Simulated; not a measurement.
# NiS: magnetism under pressure and tension, part 3 of 4

Aim: scale the cell of NiS and follow its moments, with and without spin polarisation. The runs shown use PAW.

DFT LDA; a database cell (COD).

### Step 12. Volume scaled by 0.9, no spin polarisation, PAW

The input, input.yaml:

```yaml
crystal:
  lattice:
    - [3.3068011423, 0.0, 0.0]
    - [-1.6534005711, 2.8637737945, 0.0]
    - [0.0, 0.0, 5.1557133138]
  atoms:
    - { symbol: Ni, position: [0.0, 0.0, 0.0] }
    - { symbol: Ni, position: [0.0, 0.0, 0.5] }
    - { symbol: S, position: [0.3333333333, 0.6666666667, 0.25] }
    - { symbol: S, position: [0.6666666667, 0.3333333333, 0.75] }
kpoints:
  mp_grid: { grid: [11, 11, 7] }
scf:
  occupations: { method: fermi_dirac, width: 0.05 }
  lower_state_search: "off"
hamiltonian:
  xc: lda
  pseudopotentials: { kind: paw }
output:
  forces: true
  stress: true
  eigenvalues: true
```

On the command line:

```bash
dft run input.yaml --threads 2 --pin off --max-ram 6144MiB --backend cpu --events-out ev --progress --plain --runs-dir out
```

The log of the run, shortened:

```text
[...]
Pseudopotentials: kind: paw
Pseudopotential: Ni, paw, valence charge 18, recommended cutoff 420 eV (normal)
Pseudopotential: S, paw, valence charge 6, recommended cutoff 420 eV (normal)
Functional definition: SPW92
[...]
Crystal: 4 atoms, lattice volume = 48.824 Å³
Basis set: ecut = 420 eV, 965 PW (Γ)
Bands: 29, of which v1, the nominal top of the filled ones, is band 24 counted from 1 (23 counted from 0)
[...]
  atom   1  Ni    -0.00000000    -0.00000000     0.00000000
  atom   2  Ni    -0.00000000     0.00000000     0.00000000
  atom   3  S     -0.00000000     0.00000000    -0.00000000
  atom   4  S      0.00000000    -0.00000000     0.00000000
[...]
--- Stress (GPa, compression-positive) ---
        5.058899       0.000000      -0.000000
        0.000000       5.058899      -0.000000
       -0.000000      -0.000000      -1.451494
  P = ⅓ Tr σ = 2.8888 GPa (28.888 kbar)
--- Band table (eV; the first three rows and the last of 64) ---
[...]
```

Run time: 1.6 s. Hardware: 2 threads of AMD EPYC 7R43 (Zen 3), shared host; peak memory 0.41 GiB.

Read from it: pressure 2.89 GPa; no gap.

### Step 13. Volume scaled by 0.95, PAW

The input, input.yaml:

```yaml
crystal:
  lattice:
    - [3.3669379358, 0.0, 0.0]
    - [-1.6834689679, 2.9158537854, 0.0]
    - [0.0, 0.0, 5.2494740371]
  atoms:
    - { symbol: Ni, position: [0.0, 0.0, 0.0], spin: 1.5 }
    - { symbol: Ni, position: [0.0, 0.0, 0.5], spin: 1.5 }
    - { symbol: S, position: [0.3333333333, 0.6666666667, 0.25] }
    - { symbol: S, position: [0.6666666667, 0.3333333333, 0.75] }
magnetization:
  spin_polarized: true
kpoints:
  mp_grid: { grid: [11, 11, 7] }
scf:
  occupations: { method: fermi_dirac, width: 0.05 }
  lower_state_search: "off"
hamiltonian:
  xc: lda
  pseudopotentials: { kind: paw }
output:
  forces: true
  stress: true
  eigenvalues: true
  populations: true
```

On the command line:

```bash
dft run input.yaml --threads 2 --pin off --max-ram 6144MiB --backend cpu --events-out ev --progress --plain --runs-dir out
```

The log of the run, shortened:

```text
[...]
[... 4 set-up lines as earlier in the session ...]
[...]
Crystal: 4 atoms, lattice volume = 51.537 Å³
Basis set: ecut = 420 eV, 989 PW (Γ)
Bands: 31, of which v1, the nominal top of the filled ones, is band 24 counted from 1 (23 counted from 0)
[... 2 set-up lines as earlier in the session ...]
[...]
WARN: the starting moments were not kept: the SCF closed with an absolute magnetisation of 1.2e-6 μB, where they sum to 3 μB in size (2 sites). That is at most 0.1 of that sum. Measured as dr2_m measures the in/out step, that magnetisation stands 3.0e-13 eV from none, at or under the [...]
  atom   3  S     -0.00000000    -0.00000000     0.00000000
  atom   4  S      0.00000000     0.00000000     0.00000000
[...]
--- Stress (GPa, compression-positive) ---
       -4.057969       0.000000       0.000000
        0.000000      -4.057969       0.000000
        0.000000       0.000000      -9.965685
  P = ⅓ Tr σ = -6.0272 GPa (-60.272 kbar)
--- Band table (eV; the first three rows and the last of 128) ---
[...]
--- Löwdin populations: 4 sites ---
  site symbol       q [e]    m [muB]
     0     Ni     17.4232    -0.0000
     1     Ni     17.4232    -0.0000
     2      S      6.3448     0.0000
     3      S      6.3448     0.0000
  spilling = 0.009667 (of n_electrons = 48.000000)
```

Run time: 6.3 s. Hardware: 2 threads of AMD EPYC 7R43 (Zen 3), shared host; peak memory 0.48 GiB.

Read from it: total moment 0.00 μB; site moments Ni1 0.00, Ni2 0.00, S3 0.00, S4 0.00 μB; pressure -6.03 GPa; no gap.

### Step 14. Volume scaled by 0.95, no spin polarisation, PAW

The input, input.yaml:

```yaml
crystal:
  lattice:
    - [3.3669379358, 0.0, 0.0]
    - [-1.6834689679, 2.9158537854, 0.0]
    - [0.0, 0.0, 5.2494740371]
  atoms:
    - { symbol: Ni, position: [0.0, 0.0, 0.0] }
    - { symbol: Ni, position: [0.0, 0.0, 0.5] }
    - { symbol: S, position: [0.3333333333, 0.6666666667, 0.25] }
    - { symbol: S, position: [0.6666666667, 0.3333333333, 0.75] }
kpoints:
  mp_grid: { grid: [11, 11, 7] }
scf:
  occupations: { method: fermi_dirac, width: 0.05 }
  lower_state_search: "off"
hamiltonian:
  xc: lda
  pseudopotentials: { kind: paw }
output:
  forces: true
  stress: true
  eigenvalues: true
```

On the command line:

```bash
dft run input.yaml --threads 2 --pin off --max-ram 6144MiB --backend cpu --events-out ev --progress --plain --runs-dir out
```

The log of the run, shortened:

```text
[...]
[... 4 set-up lines as earlier in the session ...]
[...]
Crystal: 4 atoms, lattice volume = 51.537 Å³
Basis set: ecut = 420 eV, 989 PW (Γ)
Bands: 29, of which v1, the nominal top of the filled ones, is band 24 counted from 1 (23 counted from 0)
[...]
  atom   1  Ni     0.00000000     0.00000000     0.00000000
  atom   2  Ni     0.00000000     0.00000000     0.00000000
  atom   3  S      0.00000000    -0.00000000     0.00000000
  atom   4  S      0.00000000     0.00000000     0.00000000
[...]
--- Stress (GPa, compression-positive) ---
       -4.057952       0.000000       0.000000
        0.000000      -4.057952       0.000000
        0.000000       0.000000      -9.965524
  P = ⅓ Tr σ = -6.0271 GPa (-60.271 kbar)
--- Band table (eV; the first three rows and the last of 64) ---
[...]
```

It took 1.6 s on 2 threads of AMD EPYC 7R43 (Zen 3), shared host; peak memory 0.43 GiB.

Result: pressure -6.03 GPa; no gap.

### Step 15. Volume scaled by 1.05, PAW

The input, input.yaml:

```yaml
crystal:
  lattice:
    - [3.4811575221, 0.0, 0.0]
    - [-1.740578761, 3.0147708487, 0.0]
    - [0.0, 0.0, 5.4275565454]
  atoms:
    - { symbol: Ni, position: [0.0, 0.0, 0.0], spin: 1.5 }
    - { symbol: Ni, position: [0.0, 0.0, 0.5], spin: 1.5 }
    - { symbol: S, position: [0.3333333333, 0.6666666667, 0.25] }
    - { symbol: S, position: [0.6666666667, 0.3333333333, 0.75] }
magnetization:
  spin_polarized: true
kpoints:
  mp_grid: { grid: [11, 11, 7] }
scf:
  occupations: { method: fermi_dirac, width: 0.05 }
  lower_state_search: "off"
hamiltonian:
  xc: lda
  pseudopotentials: { kind: paw }
output:
  forces: true
  stress: true
  eigenvalues: true
  populations: true
```

On the command line:

```bash
dft run input.yaml --threads 2 --pin off --max-ram 6144MiB --backend cpu --events-out ev --progress --plain --runs-dir out
```

The log of the run, shortened:

```text
[...]
[... 4 set-up lines as earlier in the session ...]
[...]
Crystal: 4 atoms, lattice volume = 56.962 Å³
Basis set: ecut = 420 eV, 1105 PW (Γ)
Bands: 31, of which v1, the nominal top of the filled ones, is band 24 counted from 1 (23 counted from 0)
[... 2 set-up lines as earlier in the session ...]
[...]
WARN: the starting moments were not kept: the SCF closed with an absolute magnetisation of 1.8e-6 μB, where they sum to 3 μB in size (2 sites). That is at most 0.1 of that sum. Measured as dr2_m measures the in/out step, that magnetisation stands 6.2e-13 eV from none, at or under the [...]
  atom   3  S     -0.00000000     0.00000000     0.00000000
  atom   4  S      0.00000000    -0.00000000     0.00000000
[...]
--- Stress (GPa, compression-positive) ---
      -15.676157       0.000000       0.000000
        0.000000     -15.676157       0.000000
        0.000000       0.000000     -20.582244
  P = ⅓ Tr σ = -17.3115 GPa (-173.115 kbar)
--- Band table (eV; the first three rows and the last of 128) ---
[...]
--- Löwdin populations: 4 sites ---
  site symbol       q [e]    m [muB]
     0     Ni     17.4097    -0.0000
     1     Ni     17.4097    -0.0000
     2      S      6.3807     0.0000
     3      S      6.3807     0.0000
  spilling = 0.008733 (of n_electrons = 48.000000)
```

Wall time 7.1 s (2 threads of AMD EPYC 7R43 (Zen 3), shared host); peak memory 0.49 GiB.

Result: total moment 0.00 μB; site moments Ni1 0.00, Ni2 0.00, S3 0.00, S4 0.00 μB; pressure -17.31 GPa; no gap.

### Step 16. Volume scaled by 1.05, no spin polarisation, PAW

The input, input.yaml:

```yaml
crystal:
  lattice:
    - [3.4811575221, 0.0, 0.0]
    - [-1.740578761, 3.0147708487, 0.0]
    - [0.0, 0.0, 5.4275565454]
  atoms:
    - { symbol: Ni, position: [0.0, 0.0, 0.0] }
    - { symbol: Ni, position: [0.0, 0.0, 0.5] }
    - { symbol: S, position: [0.3333333333, 0.6666666667, 0.25] }
    - { symbol: S, position: [0.6666666667, 0.3333333333, 0.75] }
kpoints:
  mp_grid: { grid: [11, 11, 7] }
scf:
  occupations: { method: fermi_dirac, width: 0.05 }
  lower_state_search: "off"
hamiltonian:
  xc: lda
  pseudopotentials: { kind: paw }
output:
  forces: true
  stress: true
  eigenvalues: true
  write_density: true
  write_potential: true
  elf: true
  volumetric_format: npy
```

On the command line:

```bash
dft run input.yaml --threads 2 --pin off --max-ram 6144MiB --backend cpu --events-out ev --progress --plain --runs-dir out
```

The log of the run, shortened:

```text
[...]
[... 4 set-up lines as earlier in the session ...]
[...]
Crystal: 4 atoms, lattice volume = 56.962 Å³
Basis set: ecut = 420 eV, 1105 PW (Γ)
Bands: 29, of which v1, the nominal top of the filled ones, is band 24 counted from 1 (23 counted from 0)
[...]
  atom   1  Ni    -0.00000000     0.00000000     0.00000000
  atom   2  Ni     0.00000000     0.00000000     0.00000000
  atom   3  S     -0.00000000     0.00000000     0.00000000
  atom   4  S      0.00000000    -0.00000000     0.00000000
[...]
--- Stress (GPa, compression-positive) ---
      -15.676236      -0.000000       0.000000
        0.000000     -15.676236       0.000000
        0.000000       0.000000     -20.582415
  P = ⅓ Tr σ = -17.3116 GPa (-173.116 kbar)
--- Band table (eV; the first three rows and the last of 64) ---
[...]
```

Run time: 2.5 s. Hardware: 2 threads of AMD EPYC 7R43 (Zen 3), shared host; peak memory 0.44 GiB.

In short: pressure -17.31 GPa; no gap.

Density in a lattice plane of the grid's cell (edges 3.48 and 5.43 Å, at 0.000 of the third edge), which holds Ni.

Values in e/Å³, 12 rows by 8 columns:
```
12.67  3.67  0.46  0.22  0.19  0.22  0.46  3.67
 0.69  0.42  0.28  0.30  0.34  0.30  0.28  0.42
 0.23  0.21  0.25  0.36  0.43  0.36  0.25  0.21
 0.69  0.42  0.28  0.30  0.34  0.30  0.28  0.42
12.67  3.67  0.46  0.22  0.19  0.22  0.46  3.67
60.72 13.62  0.81  0.19  0.14  0.19  0.81 13.62
12.67  3.67  0.46  0.22  0.19  0.22  0.46  3.67
 0.69  0.42  0.28  0.30  0.34  0.30  0.28  0.42
 0.23  0.21  0.25  0.36  0.43  0.36  0.25  0.21
 0.69  0.42  0.28  0.30  0.34  0.30  0.28  0.42
12.67  3.67  0.46  0.22  0.19  0.22  0.46  3.67
60.72 13.62  0.81  0.19  0.14  0.19  0.81 13.62
```
Columns run along the first of these edges and rows up along the second, over one cell in 8 and 12 even steps from the bottom left corner. Atoms in the plane (fractional): Ni at (0.00, 0.00), Ni at (0.00, 0.50).

ELF in the same plane.

Values, 12 rows by 8 columns:
```
0.43 0.28 0.16 0.26 0.32 0.26 0.16 0.28
0.19 0.15 0.26 0.55 0.63 0.55 0.26 0.15
0.17 0.20 0.39 0.65 0.70 0.65 0.39 0.20
0.19 0.15 0.26 0.55 0.63 0.55 0.26 0.15
0.43 0.28 0.16 0.26 0.32 0.26 0.16 0.28
0.73 0.43 0.20 0.14 0.12 0.14 0.20 0.43
0.43 0.28 0.16 0.26 0.32 0.26 0.16 0.28
0.19 0.15 0.26 0.55 0.63 0.55 0.26 0.15
0.17 0.20 0.39 0.65 0.70 0.65 0.39 0.20
0.19 0.15 0.26 0.55 0.63 0.55 0.26 0.15
0.43 0.28 0.16 0.26 0.32 0.26 0.16 0.28
0.73 0.43 0.20 0.14 0.12 0.14 0.20 0.43
```
Columns run along the first of these edges and rows up along the second, over one cell in 8 and 12 even steps from the bottom left corner. Atoms in the plane (fractional): Ni at (0.00, 0.00), Ni at (0.00, 0.50).

Both are smooth fields of the valence electrons: close to the nuclei they are not physical.

The highest ELF values outside the cores: 0.87 in the shell around S, 0.8 Å from S.

### Step 17. Volume scaled by 1.05, start moments a quarter as large, PAW

The input, input.yaml:

```yaml
crystal:
  lattice:
    - [3.4811575221, 0.0, 0.0]
    - [-1.740578761, 3.0147708487, 0.0]
    - [0.0, 0.0, 5.4275565454]
  atoms:
    - { symbol: Ni, position: [0.0, 0.0, 0.0], spin: 0.375 }
    - { symbol: Ni, position: [0.0, 0.0, 0.5], spin: 0.375 }
    - { symbol: S, position: [0.3333333333, 0.6666666667, 0.25] }
    - { symbol: S, position: [0.6666666667, 0.3333333333, 0.75] }
magnetization:
  spin_polarized: true
kpoints:
  mp_grid: { grid: [11, 11, 7] }
scf:
  occupations: { method: fermi_dirac, width: 0.05 }
  lower_state_search: "off"
hamiltonian:
  xc: lda
  pseudopotentials: { kind: paw }
output:
  forces: true
  stress: true
  eigenvalues: true
```

On the command line:

```bash
dft run input.yaml --threads 2 --pin off --max-ram 6144MiB --backend cpu --events-out ev --progress --plain --runs-dir out
```

The log of the run, shortened:

```text
[...]
[... 4 set-up lines as earlier in the session ...]
[...]
Crystal: 4 atoms, lattice volume = 56.962 Å³
Basis set: ecut = 420 eV, 1105 PW (Γ)
Bands: 30, of which v1, the nominal top of the filled ones, is band 24 counted from 1 (23 counted from 0)
[... 2 set-up lines as earlier in the session ...]
[...]
WARN: the starting moments were not kept: the SCF closed with an absolute magnetisation of 8.9e-7 μB, where they sum to 0.75 μB in size (2 sites). That is at most 0.1 of that sum. Measured as dr2_m measures the in/out step, that magnetisation stands 1.3e-13 eV from none, at or under the [...]
E sigma→0 (E₀):  -13286.958421 eV
Entropy (-TS):   -0.023707 eV (-5.927 meV/atom)
Fermi energy:    11.733877 eV
[...]
--- Forces (eV/Å), atoms counted from 1 ---
  atom   1  Ni     0.00000000    -0.00000000    -0.00000000
  atom   2  Ni    -0.00000000     0.00000000     0.00000000
  atom   3  S     -0.00000000    -0.00000000     0.00000000
  atom   4  S      0.00000000     0.00000000     0.00000000
[...]
--- Stress (GPa, compression-positive) ---
      -15.676198       0.000000       0.000000
        0.000000     -15.676198       0.000000
        0.000000       0.000000     -20.582244
  P = ⅓ Tr σ = -17.3115 GPa (-173.115 kbar)
--- Band table (eV; the first three rows and the last of 128) ---
[...]
```

Wall time 5.8 s (2 threads of AMD EPYC 7R43 (Zen 3), shared host); peak memory 0.48 GiB.

Read from it: total moment 0.00 μB; site moments Ni1 0.00, Ni2 0.00, S3 0.00, S4 0.00 μB; pressure -17.31 GPa; no gap.

### Step 18. Volume scaled by 1.1, PAW

The input, input.yaml:

```yaml
crystal:
  lattice:
    - [3.5355593954, 0.0, 0.0]
    - [-1.7677796977, 3.0618842531, 0.0]
    - [0.0, 0.0, 5.5123758165]
  atoms:
    - { symbol: Ni, position: [0.0, 0.0, 0.0], spin: 1.5 }
    - { symbol: Ni, position: [0.0, 0.0, 0.5], spin: 1.5 }
    - { symbol: S, position: [0.3333333333, 0.6666666667, 0.25] }
    - { symbol: S, position: [0.6666666667, 0.3333333333, 0.75] }
magnetization:
  spin_polarized: true
kpoints:
  mp_grid: { grid: [11, 11, 7] }
scf:
  occupations: { method: fermi_dirac, width: 0.05 }
  lower_state_search: "off"
hamiltonian:
  xc: lda
  pseudopotentials: { kind: paw }
output:
  forces: true
  stress: true
  eigenvalues: true
  populations: true
```

On the command line:

```bash
dft run input.yaml --threads 2 --pin off --max-ram 6144MiB --backend cpu --events-out ev --progress --plain --runs-dir out
```

The log of the run, shortened:

```text
[...]
[... 4 set-up lines as earlier in the session ...]
[...]
Crystal: 4 atoms, lattice volume = 59.674 Å³
Basis set: ecut = 420 eV, 1141 PW (Γ)
Bands: 31, of which v1, the nominal top of the filled ones, is band 24 counted from 1 (23 counted from 0)
[... 1 set-up line as earlier in the session ...]
Space group: P63/mmc (ITA 194), of the structure as read, at distance tolerance 3.9e-5 Å
[...]
WARN: the starting moments were not kept: the SCF closed with an absolute magnetisation of 1.7e-6 μB, where they sum to 3 μB in size (2 sites). That is at most 0.1 of that sum. Measured as dr2_m measures the in/out step, that magnetisation stands 1.9e-12 eV from none, at or under the [...]
  atom   3  S      0.00000000     0.00000000     0.00000000
  atom   4  S     -0.00000000    -0.00000000     0.00000000
[...]
--- Stress (GPa, compression-positive) ---
      -19.248177      -0.000000       0.000000
       -0.000000     -19.248177       0.000000
        0.000000       0.000000     -23.737671
  P = ⅓ Tr σ = -20.7447 GPa (-207.447 kbar)
--- Band table (eV; the first three rows and the last of 128) ---
[...]
--- Löwdin populations: 4 sites ---
  site symbol       q [e]    m [muB]
     0     Ni     17.4041     0.0000
     1     Ni     17.4041     0.0000
     2      S      6.3957     0.0000
     3      S      6.3957     0.0000
  spilling = 0.008338 (of n_electrons = 48.000000)
```

Run time: 8.2 s. Hardware: 2 threads of AMD EPYC 7R43 (Zen 3), shared host; peak memory 0.5 GiB.

Read from it: total moment 0.00 μB; site moments Ni1 0.00, Ni2 0.00, S3 0.00, S4 0.00 μB; pressure -20.74 GPa; no gap.

[end of part 3 of 4]
